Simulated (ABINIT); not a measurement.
# InPt (R-3m) in ABINIT: settings compared, part 2 of 2

ABINIT 10.8.3 (patched build).

**3. Relaxation of cell and atoms, PBE+D3**

run.abi reads:

```
# Pseudopotentials
pp_dirpath "./"
pseudos "Pt.GGA_PBE-JTH.xml, In.GGA_PBE-JTH.xml"

# Structure
acell 3*1.0 Angstrom
rprim
     1.5824430615     0.9136239275     4.3286344515
    -1.5824430615     0.9136239275     4.3286344515
     0.0000000000    -1.8272478551     4.3286344515
ntypat 2
znucl 78 49
natom 2
typat 1 2
xred
     0.0000000000     0.0000000000     0.0000000000
     0.5000000000     0.5000000000     0.5000000000
chkprim 0
chksymtnons 0
tolsym 1.0e-6

# Plane-wave basis
ecut 22.0
pawecutdg 44.0
pawxcdev 0
pawovlp -1

# k points
kptopt 1
ngkpt 8 8 8
nshiftk 1
shiftk 0.0 0.0 0.0

# Exchange and correlation
ixc 11
vdw_xc 6

# Bands and occupations
nband 16
occopt 3
tsmear 0.00183747

# SCF cycle
nstep 100
tolvrs 1.0e-9

# Output
iomode 3
prtwf 0
prtden 0
prteig 0
prtebands 0
enunit 2

# Relaxation
ionmov 22
ntime 60
tolmxf 5.0e-5
optcell 2
dilatmx 1.08
ecutsm 0.5
```

Potentials or basis: JTH PAW PBE v2.0.

Command:

```bash
> abinit run.abi > log 2>&1
```

run.abo:

```text
.Version 10.8.3 of ABINIT
 Symmetries : space group R-3 m (#166); Bravais hR (rhombohedral)
================================================================================
 Values of the parameters that define the memory need of the present run
     intxc =       0    ionmov =      22      iscf =      17    lmnmax =      18
     lnmax =       6     mgfft =      45  mpssoang =       3    mqgrid =    3001
     natom =       2  nloc_mem =       2    nspden =       1   nspinor =       1
    nsppol =       1      nsym =      12    n1xccc =       1    ntypat =       2
    occopt =       3   xclevel =       2
       mpw =        1587          nfft =       91125          nkpt =          65
 PAW method is used; the additional fine FFT grid is defined by:
   mgfftf=        60    nfftf =    216000
================================================================================
================================================================================

--------------------------------------------------------------------------------
------------- Echo of variables that govern the present computation ------------
--------------------------------------------------------------------------------
 -outvars: echo values of preprocessed input variables --------
            acell      1.8897261259E+00  1.8897261259E+00  1.8897261259E+00 Bohr
              amu      1.95080000E+02  1.14820000E+02
          chkprim           0
      chksymtnons           0
          dilatmx      1.08000000E+00
             ecut      2.20000000E+01 Hartree
           ecutsm      5.00000000E-01 Hartree
           enunit           2
           ionmov          22
                       outvar_i_n : Printing only first  50 k-points.
              ixc          11
                       outvar_i_n : Printing only first  50 k-points.
         kptrlatt        8    0    0      0    8    0      0    0    8
          kptrlen      4.78461439E+01
            natom           2
            nband          16
            ngfft          45      45      45
          ngfftdg          60      60      60
             nkpt          65
            nstep         100
             nsym          12
            ntime          60
           ntypat           2
                       prtocc : prtvol=0, do not print more k-points.
           occopt           3
          optcell           2
        pawecutdg      4.40000000E+01 Hartree
          pawovlp     -1.0000000000E+00
         pawxcdev           0
           prtden           0
        prtebands           0
           prteig           0
            prtwf           0
            rprim      1.5824430615E+00  9.1362392750E-01  4.3286344515E+00
                      -1.5824430615E+00  9.1362392750E-01  4.3286344515E+00
                       0.0000000000E+00 -1.8272478551E+00  4.3286344515E+00
          spgroup         166
           tolsym      1.00000000E-06
           tolvrs      1.00000000E-09
           tsmear      1.83747000E-03 Hartree
            typat      1  2
           useylm           1
           vdw_xc           6
                       outvars : Printing only first  50 k-points.
           xangst      0.0000000000E+00  0.0000000000E+00  0.0000000000E+00
                       2.9657708549E-17 -5.0000075545E-11  6.4929516772E+00
            xcart      0.0000000000E+00  0.0000000000E+00  0.0000000000E+00
                       5.6044946679E-17 -9.4486449054E-11  1.2269900419E+01
             xred      0.0000000000E+00  0.0000000000E+00  0.0000000000E+00
                       5.0000000000E-01  5.0000000000E-01  5.0000000000E-01
            znucl       78.00000   49.00000

================================================================================

 chkinp: Checking input parameters for consistency.

================================================================================
[... 790 lines left out ...]

 At Broyd/MD step   7, gradients are converged :
  max grad (force/stress) = 4.5299E-06 < tolmxf= 5.0000E-05 ha/bohr (free atoms)

================================================================================

 ----iterations are completed or convergence reached----

 Mean square residual over all n,k,spin=   90.662E-13; max=  55.458E-10
 reduced coordinates (array xred) for    2 atoms
       0.000000000000      0.000000000000      0.000000000000
       0.500000000000      0.500000000000      0.500000000000
 rms dE/dt=  0.0000E+00; max dE/dt=  0.0000E+00; dE/dt below (all hartree)
    1       0.000000000000      0.000000000000      0.000000000000
    2       0.000000000000      0.000000000000      0.000000000000

 cartesian coordinates (angstrom) at end:
    1      0.00000000000000     0.00000000000000     0.00000000000000
    2     -0.00000000000000    -0.00000000004995     6.48679474912289

 cartesian forces (hartree/bohr) at end:
    1     -0.00000000000000    -0.00000000000000    -0.00000000000000
    2     -0.00000000000000    -0.00000000000000    -0.00000000000000
 frms,max,avg= 0.0000000E+00 0.0000000E+00   0.000E+00  0.000E+00  0.000E+00 h/b

 cartesian forces (eV/Angstrom) at end:
    1     -0.00000000000000    -0.00000000000000    -0.00000000000000
    2     -0.00000000000000    -0.00000000000000    -0.00000000000000
 frms,max,avg= 0.0000000E+00 0.0000000E+00   0.000E+00  0.000E+00  0.000E+00 e/A
 length scales=  8.845469227639  8.845469227639  8.845469227674 bohr
              =  4.680820731835  4.680820731835  4.680820731853 angstroms
 Fermi (or HOMO) energy (hartree) =   0.31494   Average Vxc (hartree)=  -0.43354
 Eigenvalues (hartree) for nkpt=  65  k points:
 kpt#   1, nband= 16, wtk=  0.00195, kpt=  0.0000  0.0000  0.0000 (reduced coord)
  -0.23697   -0.23509   -0.23509   -0.22189   -0.22189   -0.08561    0.13309    0.20375
   0.20375    0.23752    0.23752    0.25466    0.41941    0.71674    0.71674    0.73800
      occupation numbers for kpt#   1
   2.00000    2.00000    2.00000    2.00000    2.00000    2.00000    2.00000    2.00000
   2.00000    2.00000    2.00000    2.00000    0.00000    0.00000    0.00000    0.00000
 prteigrs : prtvol=0 or 1, do not print more k-points.

 Fermi (or HOMO) energy (eV) =   8.56999   Average Vxc (eV)= -11.79732
 Eigenvalues (   eV  ) for nkpt=  65  k points:
 kpt#   1, nband= 16, wtk=  0.00195, kpt=  0.0000  0.0000  0.0000 (reduced coord)
  -6.44824   -6.39704   -6.39704   -6.03805   -6.03805   -2.32955    3.62167    5.54439
   5.54439    6.46325    6.46325    6.92979   11.41264   19.50344   19.50344   20.08210
 prteigrs : prtvol=0 or 1, do not print more k-points.

--- !EnergyTerms
iteration_state     : {dtset: 1, itime: 7, icycle: 1, }
comment             : Components of total free energy in Hartree
kinetic             :  2.19455256346812E+01
hartree             :  1.93785972528353E+01
xc                  : -1.04139183595181E+01
Ewald energy        : -7.75110134874427E+01
psp_core            :  5.44007020384399E+00
local_psp           : -5.77499204628429E+01
PAW spherical_terms :  1.38321606552079E+01
VdWaals_dft_d       : -3.75385457155853E-02
internal            : -8.51160371089508E+01
'-kT*entropy'       : -2.70233899936981E-04
total_energy        : -8.51163073428508E+01
total_energy_eV     : -2.31613271493794E+03
...

--- !EnergyTermsDC
iteration_state     : {dtset: 1, itime: 7, icycle: 1, }
comment             : '"Double-counting" decomposition of free energy'
band_energy         :  5.72434186545407E-03
Ewald energy        : -7.75110134874427E+01
psp_core            :  5.44007020384399E+00
xc_dc               : -2.17566941775637E+01
PAW spherical_terms :  8.74342601852606E+00
VdWaals_dft_d       : -3.75385457155853E-02
internal            : -8.51160256464864E+01
'-kT*entropy'       : -2.70233899936981E-04
total_energy_dc     : -8.51162958803864E+01
total_energy_dc_eV  : -2.31613240302840E+03
...

--- !EnergyTermsWithPAWCore
iteration_state     : {dtset: 1, itime: 7, icycle: 1, }
comment             : 'Components of total free energy, including PAW core contributions'
Total energy        : -2.42955172881027E+04
Total energy DC     : -2.42955172766402E+04
Total energy (eV)   : -6.61114704972471E+05
Total energy DC (eV): -6.61114704660562E+05
...

 Cartesian components of stress tensor (hartree/bohr^3)
  sigma(1 1)=  2.74196154E-08  sigma(3 2)=  1.72196720E-13
  sigma(2 2)=  2.74196618E-08  sigma(3 1)=  0.00000000E+00
  sigma(3 3)= -4.52993005E-08  sigma(2 1)=  0.00000000E+00

-Cartesian components of stress tensor (GPa)         [Pressure= -9.3559E-05 GPa]
- sigma(1 1)=  8.06712936E-04  sigma(3 2)=  5.06620240E-09
- sigma(2 2)=  8.06714301E-04  sigma(3 1)=  0.00000000E+00
- sigma(3 3)= -1.33275143E-03  sigma(2 1)=  0.00000000E+00

== END DATASET(S) ==============================================================
================================================================================

 -outvars: echo values of variables after computation  --------
            acell      8.8454692276E+00  8.8454692276E+00  8.8454692277E+00 Bohr
           etotal     -8.5116295880E+01
            fcart     -0.0000000000E+00 -0.0000000000E+00 -0.0000000000E+00
                      -0.0000000000E+00 -0.0000000000E+00 -0.0000000000E+00
            rprim      3.3140671169E-01  1.9133775420E-01  9.2388281468E-01
                      -3.3140671169E-01  1.9133775420E-01  9.2388281468E-01
                       0.0000000000E+00 -3.8267550842E-01  9.2388281468E-01
           strten      2.7419615391E-08  2.7419661767E-08 -4.5299300502E-08
                       1.7219671972E-13  0.0000000000E+00  0.0000000000E+00
           xangst      0.0000000000E+00  0.0000000000E+00  0.0000000000E+00
                      -8.6111973482E-17 -4.9952489661E-11  6.4867947491E+00
             xred      0.0000000000E+00  0.0000000000E+00  0.0000000000E+00
                       5.0000000000E-01  5.0000000000E-01  5.0000000000E-01
 Calculation completed.
```

Results:

| Property | Result |
| --- | --- |
| Free energy | -2316.1324 eV |
| Relaxed volume | 18.02 Å³/atom |
| Relaxed cell | a = 4.681 Å, b = 4.681 Å, c = 4.681 Å, α = 38.71°, β = 38.71°, γ = 38.71° |
| Space group after relaxing (to 0.05 Å) | R-3m (No. 166) |
| Energy gained by relaxing | 11.5 meV/atom |
| Ionic steps | 7 |
| Pressure after relaxing | 0.0 GPa |
| Band gap on the k mesh | none (metal or under the smearing width) |
| Valence electrons inside the program's atomic spheres | Pt 8.55; In 11.29 |

The path:
```csv
step,energy change (eV),largest force (eV/Å),pressure (GPa),volume (Å³)
1,0.0000,0.0000,-4.83,37.55
2,-0.0135,0.0000,-2.96,37.00
3,-0.0213,0.0000,0.20,36.14
4,-0.0217,0.0000,0.07,36.15
5,-0.0229,0.0000,-0.02,36.03
6,-0.0229,0.0000,-0.01,36.06
7,-0.0229,0.0000,0.00,36.05
```

Final structure:
```xyz
2
Lattice="1.5513 0.8956 4.3245 -1.5513 0.8956 4.3245 0.0000 -1.7912 4.3245" Properties=species:S:1:pos:R:3 pbc="T T T"
Pt    0.0000    0.0000    0.0000
In    0.0000    0.0000    6.4868
```

Caveat: pairwise dispersion overbinds metals, which lowers pressure and volume. Spin-orbit coupling is left out, which matters for the levels of Pt.

**4. Relaxation of cell and atoms, PBE+D3(BJ)**

Changes to run.abi since step 3:

```diff
@@ -35,3 +35,3 @@
 ixc 11
-vdw_xc 6
+vdw_xc 7
```

Potentials or basis: JTH PAW PBE v2.0.

Command:

```bash
> abinit run.abi > log 2>&1
```

run.abo:

```text
.Version 10.8.3 of ABINIT
 Symmetries : space group R-3 m (#166); Bravais hR (rhombohedral)
================================================================================
 Values of the parameters that define the memory need of the present run
     intxc =       0    ionmov =      22      iscf =      17    lmnmax =      18
     lnmax =       6     mgfft =      45  mpssoang =       3    mqgrid =    3001
     natom =       2  nloc_mem =       2    nspden =       1   nspinor =       1
    nsppol =       1      nsym =      12    n1xccc =       1    ntypat =       2
    occopt =       3   xclevel =       2
       mpw =        1587          nfft =       91125          nkpt =          65
 PAW method is used; the additional fine FFT grid is defined by:
   mgfftf=        60    nfftf =    216000
================================================================================
================================================================================

--------------------------------------------------------------------------------
[... 942 lines left out ...]
- sigma(2 2)=  1.45552107E-03  sigma(3 1)=  0.00000000E+00
- sigma(3 3)= -2.17499894E-03  sigma(2 1)=  0.00000000E+00

== END DATASET(S) ==============================================================
================================================================================

 -outvars: echo values of variables after computation  --------
            acell      8.8663902723E+00  8.8663902723E+00  8.8663902723E+00 Bohr
           etotal     -8.5120713668E+01
            fcart     -0.0000000000E+00 -0.0000000000E+00 -0.0000000000E+00
                      -0.0000000000E+00 -0.0000000000E+00 -0.0000000000E+00
            rprim      3.2948039856E-01  1.9022559680E-01  9.2480099983E-01
                      -3.2948039856E-01  1.9022559680E-01  9.2480099983E-01
                       0.0000000000E+00 -3.8045119361E-01  9.2480099983E-01
           strten      4.9472109007E-08  4.9472155692E-08 -7.3926711530E-08
                       1.7346325756E-13  0.0000000000E+00  0.0000000000E+00
           xangst      0.0000000000E+00  0.0000000000E+00  0.0000000000E+00
                       3.1687014351E-17 -5.0120751358E-11  6.5085991639E+00
             xred      0.0000000000E+00  0.0000000000E+00  0.0000000000E+00
                       5.0000000000E-01  5.0000000000E-01  5.0000000000E-01
 Calculation completed.
```

Results:

```
Free energy                                           : -2316.2526 eV
Relaxed volume                                        : 17.96 Å³/atom
Relaxed cell                                          : a = 4.692 Å, b = 4.692 Å, c = 4.692 Å, α = 38.47°, β = 38.47°, γ = 38.47°
Space group after relaxing (to 0.05 Å)                : R-3m (No. 166)
Energy gained by relaxing                             : 14.0 meV/atom
Ionic steps                                           : 7
Pressure after relaxing                               : 0.0 GPa
Band gap on the k mesh                                : none (metal or under the smearing width)
Valence electrons inside the program's atomic spheres : Pt 8.55; In 11.29
```

The path:
```
step  energy change (eV)  largest force (eV/Å)  pressure (GPa)  volume (Å³)
   1              0.0000                0.0000           -5.15        37.55
   2             -0.0153                0.0000           -3.18        36.96
   3             -0.0252                0.0000            0.27        36.02
   4             -0.0262                0.0000            0.21        36.00
   5             -0.0279                0.0000            0.08        35.87
   6             -0.0281                0.0000           -0.02        35.93
   7             -0.0281                0.0000            0.00        35.92
```

Final structure:
```cif
data_structure
_symmetry_space_group_name_H-M 'P 1'
_symmetry_Int_Tables_number 1
_cell_length_a 4.6919
_cell_length_b 4.6919
_cell_length_c 4.6919
_cell_angle_alpha 38.474
_cell_angle_beta 38.474
_cell_angle_gamma 38.474
_cell_volume 35.92
loop_
_atom_site_label
_atom_site_type_symbol
_atom_site_fract_x
_atom_site_fract_y
_atom_site_fract_z
_atom_site_occupancy
Pt1 Pt 0.00000 0.00000 0.00000 1
In1 In 0.50000 0.50000 0.50000 1
```

Caveat: pairwise dispersion overbinds metals, which lowers pressure and volume. The run has no spin-orbit coupling, so splittings on Pt are missing.

**5. The runs side by side**

```csv
level,gap on the mesh (eV),pressure (GPa),relaxed volume (Å³/atom)
PBE,none,0.0,18.70
PBE+D3,none,0.0,18.02
PBE+D3(BJ),none,0.0,17.96
```

Alike in all rows: task relaxation of cell and atoms; potentials or basis JTH PAW PBE v2.0; no spin polarisation; cell relaxed; k mesh 8 × 8 × 8; cutoff (eV) 599; smearing fermi-dirac 0.05 eV.

Caveats: pairwise dispersion overbinds metals, which lowers pressure and volume (some runs).

Total energies depend on the potentials used, so only differences within one code and one set of settings carry meaning.
